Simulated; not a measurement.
# TaTiTe4: guest atoms put in

This session takes TaTiTe4 and sets out to relax the crystal and test it as a host for K.

Program: an electronic-structure code. Level of theory: DFT r2SCAN, scalar-relativistic, plane waves, PAW. These are calculated values, not measurements.

1 further run of the same task is left out (it didn't finish). Runs told in other sessions of the task aren't counted.

### Step 1. Starting point

It takes space group P-3m1 (No. 164, trigonal). Conventional cell: a = 3.736 Å, b = 3.736 Å, c = 14.133 Å, α = 90.00°, β = 90.00°, γ = 120.00°. Around Ti (site symmetry -3m) lie 6 Te at 2.77 Å. Ta (site symmetry -3m) is surrounded by 6 Te at 2.82 Å. Te (site symmetry 3m) has 3 Ta at 2.82 Å in its first shell of neighbours. Te (site symmetry 3m) has 3 Ti at 2.77 Å in its first shell of neighbours.

Coordinates:

```
Ti Ta Te
1.0
     3.73631    0.00000    0.00000
    -1.86815    3.23574    0.00000
     0.00000    0.00000   14.13278
Ti Ta Te
1 1 4
Direct
  0.00000 0.00000 0.50000
  0.00000 0.00000 0.00000
  0.66667 0.33333 0.87191
  0.66667 0.33333 0.37710
  0.33333 0.66667 0.62290
  0.33333 0.66667 0.12809
```

The structure comes from the Materials Project (structure only).

### Step 2. A first look at the start

Input file input.yaml:

```yaml
crystal:
  lattice:
    - [3.7363065481, 0.0, 0.0]
    - [-1.868153274, 3.235736387, 0.0]
    - [0.0, 0.0, 14.1327795798]
  atoms:
    - { symbol: Ti, position: [0.0, 0.0, 0.5] }
    - { symbol: Ta, position: [0.0, 0.0, 0.0] }
    - { symbol: Te, position: [0.66666667, 0.33333333, 0.871914] }
    - { symbol: Te, position: [0.66666667, 0.33333333, 0.377101] }
    - { symbol: Te, position: [0.33333333, 0.66666667, 0.622899] }
    - { symbol: Te, position: [0.33333333, 0.66666667, 0.128086] }
basis:
  ecutwfc: 500
kpoints:
  mp_grid: { grid: [6, 6, 2] }
hamiltonian:
  xc: r2scan
scf:
  occupations: { method: gaussian, width: 0.1 }
output:
  forces: true
  stress: true
  eigenvalues: true
```

The run is started by

```
$ dft run input.yaml --threads 2 --pin off --max-ram 5120MiB --backend cpu --events-out ev --progress --plain --runs-dir out
```

The log of the run (excerpt; [...] marks lines left out):

```text
Warning: RAYON_NUM_THREADS=2 ignored (pool sized by the plan → 2); use --threads N
[...]
Pseudopotentials: kind: paw
Pseudopotential: Ti, paw, valence charge 12, recommended cutoff 500 eV (meta_gga), Ti.paw
Pseudopotential: Ta, paw, valence charge 13, recommended cutoff 500 eV (meta_gga), Ta.paw
Pseudopotential: Te, paw, valence charge 16, recommended cutoff 500 eV (meta_gga), Te.paw
Functional definition: r2SCAN
[...]
Crystal: 6 atoms, lattice volume = 170.861 Å³
Basis set: ecut = 500 eV, 4347 PW (Γ), exchange–correlation on 120×120×432 points (64 copies of the dense FFT grid, shifted against one another)
Bands: 54, of which v1, the nominal top of the filled ones, is band 45 counted from 1 (44 counted from 0)
[...]
SCF converged after 9 iterations
Free energy (F): -40431.626996 eV
[...]
E sigma→0 (E₀):  -40431.616552 eV
Entropy (-TS):   -0.020887 eV (-3.481 meV/atom)
Fermi energy:    10.242079 eV
[...]
--- Forces (eV/Å), atoms counted from 1 ---
  atom   1  Ti     0.00000000    -0.00000000     0.00000000
  atom   2  Ta    -0.00000000     0.00000000     0.00000000
  atom   3  Te     0.00000000     0.00000000     0.29546644
  atom   4  Te     0.00000000    -0.00000000     0.14337781
  atom   5  Te    -0.00000000     0.00000000    -0.14337781
  atom   6  Te    -0.00000000    -0.00000000    -0.29546644
[...]
--- Stress (GPa, compression-positive) ---
        0.203741      -0.000000       0.000000
       -0.000000       0.203741       0.000000
        0.000000       0.000000      -1.337181
  P = ⅓ Tr σ = -0.3099 GPa (-3.099 kbar)
--- Band table (eV; the first three rows and the last of 14) ---
[...]
```

Run time: 25 s. Hardware: 2 threads of Intel Xeon at 2.50GHz (Skylake/Cascade Lake), shared host; peak memory 0.96 GiB.

Read-out: pressure -0.3 GPa, largest force 0.30 eV/Å, gap on this mesh none (metal). The gap decides the next run's mesh: 12×12×2 points.

(Part 1 of 4 ends here.)
